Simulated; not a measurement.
**Sr4P2O: one candidate structure**

Where does Sr4P2O go from the start given, structure listed in a database for this formula (I4/mmm, No. 139)?

Computed with an electronic-structure code (DFT PBEsol, scalar-relativistic, plane waves, PAW, unless a step's input says otherwise).

## 1. The structure to begin with

Symmetry: I4/mmm, No. 139, tetragonal system. Conventional cell: a = 4.814 Å, b = 4.814 Å, c = 15.995 Å, α = 90.00°, β = 90.00°, γ = 90.00°. Sr (site symmetry 4mm) is surrounded by 1 O at 2.80 Å and 5 P at 3.04 to 3.46 Å. Sr (site symmetry mmm) is surrounded by 2 O at 2.41 Å and 4 P at 3.23 Å. P (site symmetry 4mm) is surrounded by 9 Sr at 3.04 to 3.46 Å. Around O (site symmetry 4/mmm) lie 6 Sr at 2.41 to 2.80 Å.

Structure file:

```
CELL_PARAMETERS angstrom
-2.40713 2.40713 7.99769
2.40713 -2.40713 7.99769
2.40713 2.40713 -7.99769
ATOMIC_POSITIONS crystal
Sr 0.67506 0.67506 0.00000
Sr 0.32494 0.32494 0.00000
Sr 0.50000 0.00000 0.50000
Sr 0.00000 0.50000 0.50000
P 0.86494 0.86494 0.00000
P 0.13506 0.13506 0.00000
O 0.50000 0.50000 0.00000
```

## 2. A first look at the start

input.yaml

```yaml
crystal:
  lattice:
    - [-2.4071278286, 2.4071278286, 7.9976889087]
    - [2.4071278286, -2.4071278286, 7.9976889087]
    - [2.4071278286, 2.4071278286, -7.9976889087]
  atoms:
    - { symbol: Sr, position: [0.67506155, 0.67506155, 0.0] }
    - { symbol: Sr, position: [0.32493845, 0.32493845, 0.0] }
    - { symbol: Sr, position: [0.5, 0.0, 0.5] }
    - { symbol: Sr, position: [0.0, 0.5, 0.5] }
    - { symbol: P, position: [0.86494352, 0.86494352, 0.0] }
    - { symbol: P, position: [0.13505648, 0.13505648, 0.0] }
    - { symbol: O, position: [0.5, 0.5, 0.0] }
basis:
  ecutwfc: 420
kpoints:
  mp_grid: { grid: [6, 6, 6] }
hamiltonian:
  xc: pbesol
scf:
  occupations: { method: gaussian, width: 0.1 }
  lower_state_search: "off"
output:
  forces: true
  stress: true
  eigenvalues: true
```

Run with:

```bash
dft run input.yaml --threads 1 --pin off --max-ram 2560MiB --backend cpu --events-out ev --progress --plain --runs-dir out
```

Output, cut to the lines that bear on the results:

```text
Warning: RAYON_NUM_THREADS=1 ignored (pool sized by the plan → 1); use --threads N
[...]
Pseudopotentials: kind: paw
Pseudopotential: Sr, paw, valence charge 10, recommended cutoff 420 eV (normal), Sr.paw
Pseudopotential: P, paw, valence charge 5, recommended cutoff 420 eV (normal), P.paw
Pseudopotential: O, paw, valence charge 6, recommended cutoff 420 eV (normal), O.paw
Functional definition: PBEsol
[...]
Crystal: 7 atoms, lattice volume = 185.363 Å³
Basis set: ecut = 420 eV, 3591 PW (Γ), FFT grids on a1+a3, a2+a3, a3, exchange–correlation on 72×72×120 points (8 copies of the dense FFT grid, shifted against one another)
Bands: 35, of which v1, the nominal top of the filled ones, is band 28 counted from 1 (27 counted from 0)
Symmetry: 16 space group operations
Space group: I4/mmm (ITA 139), of the structure as read, at distance tolerance 5.7e-5 Å
k-points: 30 of 216
[...]
SCF iter   1: F=—  HF=-16018.361169 eV  |F-HF|=—  |Δ(HF+E_count)|=         —  Δρ=7.84e-3  dr2=1.31e-1  ethr=1.77e-3  ⟨swp⟩=13.5  Hψ=7395  notcnv=0
[...]
SCF iter   7: F=-16018.332253 eV  HF=-16018.332253 eV  |F-HF|=6.00e-9  |Δ(HF+E_count)|=   8.61e-8  Δρ=3.97e-6  dr2=5.39e-8  ethr=1.79e-10  ⟨swp⟩=10.3  Hψ=5592  notcnv=0
[...]
SCF converged after 7 iterations
Free energy (F): -16018.332253 eV
[...]
E sigma→0 (E₀):  -16018.332253 eV
Fermi energy:    7.598997 eV
[...]
--- Forces (eV/Å), atoms counted from 1 ---
  atom   1  Sr     0.00000000     0.00000000     0.00673436
  atom   2  Sr     0.00000000    -0.00000000    -0.00673436
  atom   3  Sr     0.00000000    -0.00000000    -0.00000000
  atom   4  Sr    -0.00000000     0.00000000     0.00000000
  atom   5  P      0.00000000    -0.00000000     0.03489057
  atom   6  P      0.00000000    -0.00000000    -0.03489057
  atom   7  O      0.00000000     0.00000000    -0.00000000
[...]
--- Stress (GPa, compression-positive) ---
       -1.763965       0.000000      -0.000000
        0.000000      -1.763965      -0.000000
        0.000000       0.000000      -1.656094
  P = ⅓ Tr σ = -1.7280 GPa (-17.280 kbar)
--- Band table (eV; the first three rows and the last of 30) ---
[...]
```

Run time: 11 s. Hardware: 1 thread of Arm Neoverse V1, shared host; peak memory 0.46 GiB.

The probe gives pressure -1.7 GPa, largest force 0.03 eV/Å, gap on this mesh 1.15 eV. By this gap the next run takes a mesh of 8×8×8 and a smearing of 0.02 eV.

## 3. The relaxation

input.yaml, as its differences from that of step 2:

```diff
@@ -16,3 +16,3 @@
 kpoints:
-  mp_grid: { grid: [6, 6, 6] }
+  mp_grid: { grid: [8, 8, 8] }
 hamiltonian:
@@ -20,4 +20,3 @@
 scf:
-  occupations: { method: gaussian, width: 0.1 }
-  lower_state_search: "off"
+  occupations: { method: gaussian, width: 0.02 }
 output:
@@ -26 +25,6 @@
   eigenvalues: true
+relax:
+  adjacent_minimum: "off"
+  f_tol: 0.01
+  max_steps: 80
+  cell: { stress_tol: 0.05 }
```

Run with:

```bash
dft run input.yaml --threads 1 --pin off --max-ram 2560MiB --backend cpu --events-out ev --progress --plain --runs-dir out
```

Output:

```text
Warning: RAYON_NUM_THREADS=1 ignored (pool sized by the plan → 1); use --threads N
basis.fft_grid_basis auto: the FFT boxes are laid along the combinations [[1, 0, 1], [0, 1, 1], [0, 0, 1]] of the cell's own vectors, 4.814, 4.814 and 8.692 Å long. The dense box has 36×36×60 points. Along the cell's own vectors, as sized, it would have 60×60×60, 2.78 times as many. Of the 16 symmetry operations that the crystal satisfies within crystal.symmetry.tolerance (time reversal apart; of a slab, those that keep its plane) the dense box along the cell's own vectors carries 16, and the one as laid loses 12 of those. basis.fft_grid_basis: typed keeps the cell's own vectors: state it where this run's energies or levels are differenced outside the engine with another run's, or held beside a run that keeps those vectors.
Engine: dft, aarch64-unknown-linux-gnu
[... 5 set-up lines as earlier in the session ...]
  exchange = pbesol_x
  correlation = pbesol_c
Crystal: 7 atoms, lattice volume = 185.363 Å³
Basis set: ecut = 420 eV, 3591 PW (Γ), FFT grids on a1+a3, a2+a3, a3, exchange–correlation on 72×72×120 points (8 copies of the dense FFT grid, shifted against one another)
Bands: 35, of which v1, the nominal top of the filled ones, is band 28 counted from 1 (27 counted from 0)
[... 2 set-up lines as earlier in the session ...]
k-points: 59 of 512
Non-local potential: Sr, projectors of the file, l = 0: 3, l = 1: 2, l = 2: 2
Non-local potential: P, projectors of the file, l = 0: 2, l = 1: 2, l = 2: 2
Non-local potential: O, projectors of the file, l = 0: 2, l = 1: 2, l = 2: 1
PAW form: soft (Blöchl's): semilocal exchange-correlation on the pseudo side does not see the compensation charge
PAW frozen core: Sr, regenerated for the run's functional, and the local potential with it (the file was generated under x = pbe(κ = 0.804, μ = 0.2195149727645171), c = pbe(β = 0.06672455060314922))
PAW frozen core: P, regenerated for the run's functional, and the local potential with it (the file was generated under x = pbe(κ = 0.804, μ = 0.2195149727645171), c = pbe(β = 0.06672455060314922))
PAW frozen core: O, regenerated for the run's functional, and the local potential with it (the file was generated under x = pbe(κ = 0.804, μ = 0.2195149727645171), c = pbe(β = 0.06672455060314922))
PAW one-centre angular grid: Sr, 110 points (default); XC on 64 Gauss nodes
PAW one-centre angular grid: P, 110 points (default); XC on 64 Gauss nodes
PAW one-centre angular grid: O, 110 points (default); XC on 64 Gauss nodes
Initial density: superposition of atomic densities (neutral atoms: chi_scale 0, normalization atom), corrected by the library's trained network
Initial wavefunctions: pseudopotential atomic-orbital guess
Functional: x = pbesol(κ = 0.804, μ = 0.12345679012345678), c = pbesol(β = 0.046)
SCF iter   1: F=—  HF=-16018.362934 eV  |F-HF|=—  |Δ(HF+E_count)|=         —  Δρ=7.83e-3  dr2=1.31e-1  ethr=1.77e-3  ⟨swp⟩=14.7  Hψ=15056  notcnv=0
preconditioner: auto → Resta (q_TF=auto, 2.235 Å⁻¹)  ε∞=3.0  [insulator: Δε(μ)=1.056 eV  Ē_g=13.370 eV  σ=0.020 eV  W_gap=1.00  n_scr=32 (ndim 8)  ℏωp=18.9 eV  f_vac=0.000  D(μ)=0.00/eV (n_scr^D=0)  ε∞_Penn≈3.0]
SCF iter   2: F=—  HF=-16018.338857 eV  |F-HF|=—  |Δ(HF+E_count)|=   2.41e-2  Δρ=4.25e-3  dr2=2.44e-2  ethr=2.34e-4  ⟨swp⟩=3.3  Hψ=4491  notcnv=0  defer=103
SCF iter   3: F=—  HF=-16018.333863 eV  |F-HF|=—  |Δ(HF+E_count)|=   4.99e-3  Δρ=8.63e-4  dr2=1.74e-3  ethr=4.35e-5  ⟨swp⟩=2.4  Hψ=3739  notcnv=0  defer=117
SCF iter   4: F=—  HF=-16018.333698 eV  |F-HF|=—  |Δ(HF+E_count)|=   1.65e-4  Δρ=2.78e-4  dr2=1.40e-4  ethr=3.11e-6  ⟨swp⟩=2.0  Hψ=2449  notcnv=0  defer=117
SCF iter   5: F=—  HF=-16018.333716 eV  |F-HF|=—  |Δ(HF+E_count)|=   1.77e-5  Δρ=4.26e-5  dr2=4.40e-6  ethr=2.50e-7  ⟨swp⟩=2.4  Hψ=2910  notcnv=0  defer=117
SCF iter   6: F=—  HF=-16018.333954 eV  |F-HF|=—  |Δ(HF+E_count)|=   2.38e-4  Δρ=1.35e-5  dr2=8.15e-7  ethr=7.85e-9  ⟨swp⟩=2.5  Hψ=3316  notcnv=0  defer=117
SCF iter   7: F=-16018.333954 eV  HF=-16018.333954 eV  |F-HF|=1.12e-8  |Δ(HF+E_count)|=   7.21e-8  Δρ=4.08e-6  dr2=4.52e-8  ethr=1.79e-10  ⟨swp⟩=12.3  Hψ=11444  notcnv=0
SCF 1 converged in 7 iterations: F = -16018.333954 eV  dr2 = 4.52e-8
relax step   1: F+E_penalty+E_count = -16018.33395411 eV  Δ(F+E_penalty+E_count) = +0.000e0 eV  max|allowed force component| = 3.541e-2 eV/Å  Δτ_max = 0.0000 Å  P = -1.730 GPa  Ω = 185.363 Å³  (7 SCF iters, dr2 threshold 1.00e-7 eV, accepted)
Crystal: 7 atoms, lattice volume = 176.335 Å³
Basis set: ecut = 420 eV, 3427 PW (Γ), FFT grids on a1+a3, a2+a3, a3, exchange–correlation on 72×72×120 points (8 copies of the dense FFT grid, shifted against one another)
Initial density: handed on by an earlier stage of this run
Initial wavefunctions: those handed on with the density
iter 1 solved again at ethr=6.36e-6 eV; its pass at ethr=3.10e-3 eV (dr2=3.56e-3 eV) is discarded
SCF iter   1: F=—  HF=-16018.363455 eV  |F-HF|=—  |Δ(HF+E_count)|=         —  Δρ=1.31e-3  dr2=3.86e-3  ethr=6.36e-6  ⟨swp⟩=3.6  Hψ=14211  notcnv=0
preconditioner: auto → Resta (q_TF=auto, 2.254 Å⁻¹)  ε∞=3.1  [insulator: Δε(μ)=1.095 eV  Ē_g=13.457 eV  σ=0.020 eV  W_gap=1.00  n_scr=32 (ndim 8)  ℏωp=19.4 eV  f_vac=0.000  D(μ)=0.00/eV (n_scr^D=0)  ε∞_Penn≈3.1]
SCF iter   2: F=—  HF=-16018.363034 eV  |F-HF|=—  |Δ(HF+E_count)|=   4.21e-4  Δρ=6.51e-4  dr2=7.98e-4  ethr=6.36e-6  ⟨swp⟩=2.0  Hψ=2365  notcnv=0
SCF iter   3: F=—  HF=-16018.363117 eV  |F-HF|=—  |Δ(HF+E_count)|=   8.31e-5  Δρ=3.48e-4  dr2=2.21e-4  ethr=1.43e-6  ⟨swp⟩=2.2  Hψ=2954  notcnv=0
SCF iter   4: F=—  HF=-16018.363351 eV  |F-HF|=—  |Δ(HF+E_count)|=   2.34e-4  Δρ=1.80e-4  dr2=4.98e-5  ethr=3.95e-7  ⟨swp⟩=2.0  Hψ=3380  notcnv=0
SCF iter   5: F=—  HF=-16018.363346 eV  |F-HF|=—  |Δ(HF+E_count)|=   4.68e-6  Δρ=4.23e-5  dr2=2.80e-6  ethr=8.89e-8  ⟨swp⟩=2.0  Hψ=3377  notcnv=0
SCF iter   6: F=-16018.363347 eV  HF=-16018.363347 eV  |F-HF|=6.56e-9  |Δ(HF+E_count)|=   9.03e-7  Δρ=5.86e-6  dr2=9.23e-8  ethr=1.25e-9  ⟨swp⟩=9.0  Hψ=10289  notcnv=0
SCF 2 converged in 6 iterations: F = -16018.363347 eV  dr2 = 9.23e-8
relax step   2: F+E_penalty+E_count = -16018.36334712 eV  Δ(F+E_penalty+E_count) = -2.939e-2 eV  max|allowed force component| = 4.150e-2 eV/Å  Δτ_max = 0.0051 Å  P = +0.955 GPa  Ω = 176.335 Å³  energy of the carried Pulay correction = +4.333e-3 eV  (6 SCF iters, dr2 threshold 7.00e-7 eV, accepted)
Crystal: 7 atoms, lattice volume = 179.428 Å³
Basis set: ecut = 420 eV, 3507 PW (Γ), FFT grids on a1+a3, a2+a3, a3, exchange–correlation on 72×72×120 points (8 copies of the dense FFT grid, shifted against one another)
iter 1 solved again at ethr=1.12e-6 eV; its pass at ethr=3.10e-3 eV (dr2=6.26e-4 eV) is discarded
SCF iter   1: F=—  HF=-16018.370716 eV  |F-HF|=—  |Δ(HF+E_count)|=         —  Δρ=4.99e-4  dr2=6.23e-4  ethr=1.12e-6  ⟨swp⟩=3.3  Hψ=12765  notcnv=0
preconditioner: auto → Resta (q_TF=auto, 2.247 Å⁻¹)  ε∞=3.0  [insulator: Δε(μ)=1.096 eV  Ē_g=13.446 eV  σ=0.020 eV  W_gap=1.00  n_scr=32 (ndim 8)  ℏωp=19.2 eV  f_vac=0.000  D(μ)=0.00/eV (n_scr^D=0)  ε∞_Penn≈3.0]
SCF iter   2: F=—  HF=-16018.370660 eV  |F-HF|=—  |Δ(HF+E_count)|=   5.62e-5  Δρ=2.38e-4  dr2=1.13e-4  ethr=1.11e-6  ⟨swp⟩=2.0  Hψ=2555  notcnv=0
SCF iter   3: F=—  HF=-16018.370671 eV  |F-HF|=—  |Δ(HF+E_count)|=   1.05e-5  Δρ=1.49e-4  dr2=3.68e-5  ethr=2.03e-7  ⟨swp⟩=2.3  Hψ=2989  notcnv=0
SCF iter   4: F=—  HF=-16018.370672 eV  |F-HF|=—  |Δ(HF+E_count)|=   8.43e-7  Δρ=6.16e-5  dr2=6.68e-6  ethr=6.56e-8  ⟨swp⟩=2.0  Hψ=3302  notcnv=0
SCF iter   5: F=-16018.370672 eV  HF=-16018.370672 eV  |F-HF|=9.76e-8  |Δ(HF+E_count)|=   7.45e-8  Δρ=1.64e-5  dr2=4.35e-7  ethr=1.25e-9  ⟨swp⟩=7.6  Hψ=11619  notcnv=0
SCF 3 converged in 5 iterations: F = -16018.370672 eV  dr2 = 4.35e-7
relax step   3: F+E_penalty+E_count = -16018.37067174 eV  Δ(F+E_penalty+E_count) = -7.325e-3 eV  max|allowed force component| = 7.158e-3 eV/Å  Δτ_max = 0.0041 Å  P = -0.049 GPa  Ω = 179.428 Å³  energy of the carried Pulay correction = +2.825e-3 eV  (5 SCF iters, dr2 threshold 7.00e-7 eV, accepted)
Crystal: 7 atoms, lattice volume = 179.287 Å³
iter 1 solved again at ethr=1.65e-8 eV; its pass at ethr=3.10e-3 eV (dr2=9.26e-6 eV) is discarded
SCF iter   1: F=—  HF=-16018.370551 eV  |F-HF|=—  |Δ(HF+E_count)|=         —  Δρ=7.59e-5  dr2=1.27e-5  ethr=1.65e-8  ⟨swp⟩=4.0  Hψ=12614  notcnv=0
preconditioner: auto → Resta (q_TF=auto, 2.247 Å⁻¹)  ε∞=3.0  [insulator: Δε(μ)=1.101 eV  Ē_g=13.445 eV  σ=0.020 eV  W_gap=1.00  n_scr=32 (ndim 8)  ℏωp=19.2 eV  f_vac=0.000  D(μ)=0.00/eV (n_scr^D=0)  ε∞_Penn≈3.0]
SCF iter   2: F=—  HF=-16018.370561 eV  |F-HF|=—  |Δ(HF+E_count)|=   1.07e-5  Δρ=3.83e-5  dr2=2.56e-6  ethr=1.65e-8  ⟨swp⟩=2.1  Hψ=3193  notcnv=0
SCF iter   3: F=—  HF=-16018.370771 eV  |F-HF|=—  |Δ(HF+E_count)|=   2.10e-4  Δρ=2.16e-5  dr2=8.00e-7  ethr=4.57e-9  ⟨swp⟩=2.0  Hψ=3479  notcnv=0
SCF iter   4: F=—  HF=-16018.370771 eV  |F-HF|=—  |Δ(HF+E_count)|=   1.73e-7  Δρ=5.62e-6  dr2=4.53e-8  ethr=1.43e-9  ⟨swp⟩=2.0  Hψ=3315  notcnv=0
SCF iter   5: F=-16018.370771 eV  HF=-16018.370771 eV  |F-HF|=3.49e-10  |Δ(HF+E_count)|=   7.10e-9  Δρ=1.44e-6  dr2=2.62e-9  ethr=1.44e-11  ⟨swp⟩=7.8  Hψ=9495  notcnv=0
SCF 4 converged in 5 iterations: F = -16018.370771 eV  dr2 = 2.62e-9
relax step   4: F+E_penalty+E_count = -16018.37077085 eV  Δ(F+E_penalty+E_count) = -9.910e-5 eV  max|allowed force component| = 4.475e-3 eV/Å  Δτ_max = 0.0017 Å  P = -0.004 GPa  Ω = 179.287 Å³  energy of the carried Pulay correction = +2.893e-3 eV  (5 SCF iters, dr2 threshold 8.05e-9 eV, accepted)
Basis set: ecut = 420 eV, 3507 PW (Γ), FFT grids on a1+a3, a2+a3, a3, exchange–correlation on 64×64×120 points (8 copies of the dense FFT grid, shifted against one another)
Initial wavefunctions: pseudopotential atomic-orbital guess (no wavefunctions were taken with the density)
iter 1 solved again at ethr=5.47e-7 eV; its pass at ethr=3.10e-3 eV (dr2=3.06e-4 eV) is discarded
SCF iter   1: F=—  HF=-16018.368404 eV  |F-HF|=—  |Δ(HF+E_count)|=         —  Δρ=8.89e-5  dr2=2.12e-6  ethr=5.47e-7  ⟨swp⟩=4.4  Hψ=20521  notcnv=0
preconditioner: auto → Resta (q_TF=auto, 2.247 Å⁻¹)  ε∞=3.0  [insulator: Δε(μ)=1.100 eV  Ē_g=13.445 eV  σ=0.020 eV  W_gap=1.00  n_scr=32 (ndim 8)  ℏωp=19.2 eV  f_vac=0.000  D(μ)=0.00/eV (n_scr^D=0)  ε∞_Penn≈3.0]
SCF iter   2: F=—  HF=-16018.368379 eV  |F-HF|=—  |Δ(HF+E_count)|=   2.51e-5  Δρ=4.31e-5  dr2=9.07e-7  ethr=3.79e-9  ⟨swp⟩=2.8  Hψ=3844  notcnv=0
SCF iter   3: F=—  HF=-16018.368380 eV  |F-HF|=—  |Δ(HF+E_count)|=   5.22e-7  Δρ=2.13e-5  dr2=1.42e-7  ethr=1.62e-9  ⟨swp⟩=2.0  Hψ=3267  notcnv=0
SCF iter   4: F=—  HF=-16018.368380 eV  |F-HF|=—  |Δ(HF+E_count)|=   1.45e-7  Δρ=9.66e-7  dr2=6.63e-10  ethr=2.53e-10  ⟨swp⟩=2.0  Hψ=3339  notcnv=0
SCF iter   5: F=—  HF=-16018.368380 eV  |F-HF|=—  |Δ(HF+E_count)|=  5.24e-10  Δρ=1.90e-7  dr2=9.46e-11  ethr=1.00e-12  ⟨swp⟩=8.6  Hψ=10149  notcnv=0
SCF iter   6: F=-16018.368380 eV  HF=-16018.368380 eV  |F-HF|=7.28e-12  |Δ(HF+E_count)|=  1.82e-12  Δρ=4.03e-8  dr2=1.79e-12  ethr=1.00e-12  ⟨swp⟩=5.8  Hψ=7320  notcnv=0
SCF 5 converged in 6 iterations: F = -16018.368380 eV  dr2 = 1.79e-12
relax step   5: F+E_penalty+E_count = -16018.36838006 eV  Δ(F+E_penalty+E_count) = +2.391e-3 eV  max|allowed force component| = 4.396e-3 eV/Å  Δτ_max = 0.0000 Å  P = -0.030 GPa  Ω = 179.287 Å³  stress off target by 3.95e-2 GPa  SCF on the basis re-selected at this cell (its energy is not comparable with the rows above)  (6 SCF iters)
basis re-selected at this cell: Δ(F+E_penalty+E_count) = +2.391e-3 eV, ΔP = -0.026 GPa vs the last step (what re-selecting the basis moved, of the pressure what is left beyond the Pulay correction that the steps carried, after the strain that the cell walked since its last selection, with what the two solves' SCF thresholds leave and, on support functions, any second-order correction that the steps lacked; it is no measure of the basis error at this ecutwfc). The dense FFT grid was sized anew with the basis: this SCF ran on 32×32×60 points, the steps before it on 36×36×60, so part of this shift can come from that change (see relax.cell in the input reference). This SCF's stress stands 3.95e-2 GPa from its target on what of the cell is left free (relax.cell.stress_tol is 5.00e-2 GPa) and its largest allowed force component is 4.40e-3 eV/Å (relax.f_tol is 1.00e-2 eV/Å): within both
SCF converged after 6 iterations
Free energy (F): -16018.368380 eV
Harris-Foulkes:  -16018.368380 eV  (|F-HF|=7.28e-12)
Internal energy: -16018.368380 eV  (E = F + TS)
E sigma→0 (E₀):  -16018.368380 eV
Fermi energy:    7.908727 eV
--- Per-component energies (eV) ---
  E_band       = -356.181449
  E_kinetic    = 1298.907369
  E_local      = -3465.707687  (includes V_loc(G=0)·N_el)
  E_nonlocal   = 930.030460
  E_hartree    = 981.431357
  E_xc         = -884.573164
  E_vxc        = -865.066018  (∫ρ·V_xc dr)
  E_paw        = -11838.280950  (= ΣΔE_a)
  E_vpaw       = -217.210708  (= ΣTr[D̂ρ^β])
  E_aug_tail   = 0.002424  (compensation charges beyond the density's cutoff)
  E_ewald      = -3040.843059
  E_core_change = 0.664870  (= ΣΔE_core)
  E_smearing   = -0.000000  (= −TS)
  E_closure    = -0.000000  (closes the sum)
  Σ components = -16018.368380   (vs F -16018.368380, Δ=0.00e0)
--- Forces (eV/Å), atoms counted from 1 ---
  atom   1  Sr     0.00000000     0.00000000    -0.00275688
  atom   2  Sr    -0.00000000    -0.00000000     0.00275688
  atom   3  Sr     0.00000000     0.00000000    -0.00000000
  atom   4  Sr     0.00000000     0.00000000    -0.00000000
  atom   5  P     -0.00000000     0.00000000    -0.00439595
  atom   6  P     -0.00000000     0.00000000     0.00439595
  atom   7  O     -0.00000000    -0.00000000     0.00000000
  max |Σ_I F_I| component: 9.76e-19 eV/Å
--- Stress (GPa, compression-positive) ---
       -0.025316       0.000000       0.000000
        0.000000      -0.025316       0.000000
        0.000000       0.000000      -0.039504
  P = ⅓ Tr σ = -0.0300 GPa (-0.300 kbar)
--- Band table (eV; the first three rows and the last of 59) ---
  k-point 0: bands = ["-27.4670", "-27.4487", "-26.7042", "-26.4991", "-10.2074", "-9.6121", "-9.5356", "-9.5356", "-9.5203", "-9.5203", "-9.2271", "-9.2271", "-9.1766", "-8.8337", "-8.6516", "-8.4093", "-8.4093", "-1.1531", "-0.5737", "4.3215", "5.1216", "5.4647", "5.4647", "6.6414", "6.6414", "7.2990", "7.2990", "7.3587", "8.9457", "9.2069", "9.4019", "9.5063", "9.8733", "9.8733", "10.1513"]
  k-point 1: bands = ["-27.4651", "-27.4496", "-26.6887", "-26.5135", "-10.5798", "-9.6315", "-9.5489", "-9.4978", "-9.4946", "-9.4923", "-9.3947", "-9.1160", "-8.9646", "-8.8237", "-8.6647", "-8.3876", "-8.1730", "-1.0402", "-0.5701", "4.2245", "5.1017", "5.1648", "5.3603", "6.4148", "6.5747", "6.6128", "6.9570", "7.2811", "9.0872", "9.6335", "9.9022", "10.1087", "10.1149", "10.2313", "10.2968"]
  k-point 2: bands = ["-27.4608", "-27.4516", "-26.6508", "-26.5480", "-11.1557", "-9.6290", "-9.5812", "-9.5305", "-9.4741", "-9.4609", "-9.4119", "-9.1060", "-8.7926", "-8.7894", "-8.6959", "-8.3341", "-7.5263", "-0.7988", "-0.6030", "4.0175", "4.4221", "4.4589", "5.7141", "6.0153", "6.2369", "6.4386", "6.4608", "6.9478", "9.4089", "10.1813", "10.2372", "10.5157", "11.0122", "11.1279", "11.2416"]
  k-point 58: bands = ["-27.4648", "-27.4509", "-26.7042", "-26.4991", "-10.1862", "-9.6550", "-9.5880", "-9.5880", "-9.4519", "-9.4519", "-9.2426", "-9.2426", "-9.1240", "-8.8702", "-8.6515", "-8.4097", "-8.4097", "-0.9645", "-0.7712", "4.4000", "5.4707", "5.4707", "5.5182", "6.4600", "6.5558", "6.5558", "7.2880", "7.2880", "8.4588", "9.1760", "9.4752", "10.0551", "10.5207", "10.9626", "10.9626"]
--- Relaxed structure (4 steps of the walk, 4 accepted, 1 SCFs on fresh bases) ---
  F+E_penalty+E_count = -16018.36838006 eV   max|allowed force component| = 4.396e-3 eV/Å   (the final SCF, on the basis selected at the relaxed cell)
  cell:  # Å, volume = 179.2875 Å³
    - [-2.3802629315449177, 2.3802629315449177, 7.911158790092708]
    - [2.3802629315449177, -2.3802629315449177, 7.911158790092708]
    - [2.3802629315449177, 2.3802629315449177, -7.911158790092708]
  atoms:
    - { symbol: Sr, position: [0.6751253870781075, 0.6751253870781075, 1.5930865853691333e-34] }
    - { symbol: Sr, position: [0.32487461292189246, 0.32487461292189246, 1.1426400736198781e-34] }
    - { symbol: Sr, position: [0.5, -1.9366347754822167e-21, 0.5] }
    - { symbol: Sr, position: [-1.9366347754824537e-21, 0.5, 0.5] }
    - { symbol: P, position: [0.8650908083573408, 0.8650908083573408, 7.832186810410877e-35] }
    - { symbol: P, position: [0.1349091916426591, 0.1349091916426591, -1.899327992529102e-35] }
    - { symbol: O, position: [0.49999999999999994, 0.49999999999999994, 2.66170588483136e-35] }
```

Wall time 1.8 min (1 thread of Arm Neoverse V1, shared host); peak memory 0.58 GiB.

The steps of the relaxation:

```csv
step,energy from step 1 (eV/cell),largest force component (eV/Å),pressure (GPa),volume (Å³)
1,0.0000,0.0354,-1.73,185.36
2,-0.0294,0.0415,0.96,176.34
3,-0.0367,0.0072,-0.05,179.43
4,-0.0368,0.0045,0.00,179.29
5,-0.0344,0.0044,-0.03,179.29
```

Step 1 is the start. Step 5 repeats the geometry before it on a plane-wave basis chosen anew for that cell, so its energy need not be comparable with the rows above.

Lengths and angles in the start's conventional setting:

|  | before | after | change |
| --- | --- | --- | --- |
| a (Å) | 4.814 | 4.761 | -1.1 % |
| b (Å) | 4.814 | 4.761 | -1.1 % |
| c (Å) | 15.995 | 15.822 | -1.1 % |
| volume (Å³/atom) | 26.48 | 25.61 | -3.3 % |
| shortest distance (Å) | 2.407 | 2.380 | -1.1 % |
| space group (0.01 Å) | I4/mmm | I4/mmm | same |

The run keeps the 16 symmetry operations of the start, so it could not have lowered the symmetry.

(Part 1 of 2 ends here.)
